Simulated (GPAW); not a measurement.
The system is NaAlO3.

```
Al Na O
1.0
     3.75438    0.00000    0.00000
     0.00000    3.75438    0.00000
     0.00000    0.00000    3.75438
Al Na O
1 1 3
Cartesian
  1.8772 1.8772 1.8772
  0.0000 0.0000 0.0000
  0.0000 1.8772 1.8772
  1.8772 0.0000 1.8772
  1.8772 1.8772 0.0000
```

The cell comes from a database or a generator and needn't be the stable form of this composition.

Base run:

```yaml
Program: GPAW 26.7.0
Functional: PBEsol
Potentials_or_basis: PAW data sets generated in the run's folder for this functional
Cutoff: 600 eV
Basis: pw
k_mesh: 6 × 6 × 6
Occupations: fermi-dirac, width 0.05 eV
Spin: no spin polarisation
```

Its results: band gap on the k mesh none (metal or under the smearing width); pressure -9.2 GPa.

Q: The run is repeated on the same cell with these changes: functional from PBEsol to LDA; potentials or basis from PAW data sets generated in the run's folder for this functional to the program's PAW data sets (release 1.2.1) made for this functional. What comes out?

A: Band gap on the k mesh none (metal or under the smearing width); pressure -14.3 GPa.

Caveats: the cutoff is short for stress and forces, so pressures can be off by a GPa or more.

Wall times with 5 atoms in the input: LDA single point, 15 s; PBEsol single point, 17 s. They ran on one thread of Arm Neoverse V2. The times give a sense of scale, and aren't a controlled comparison. The hosts were shared, so the times are rough.
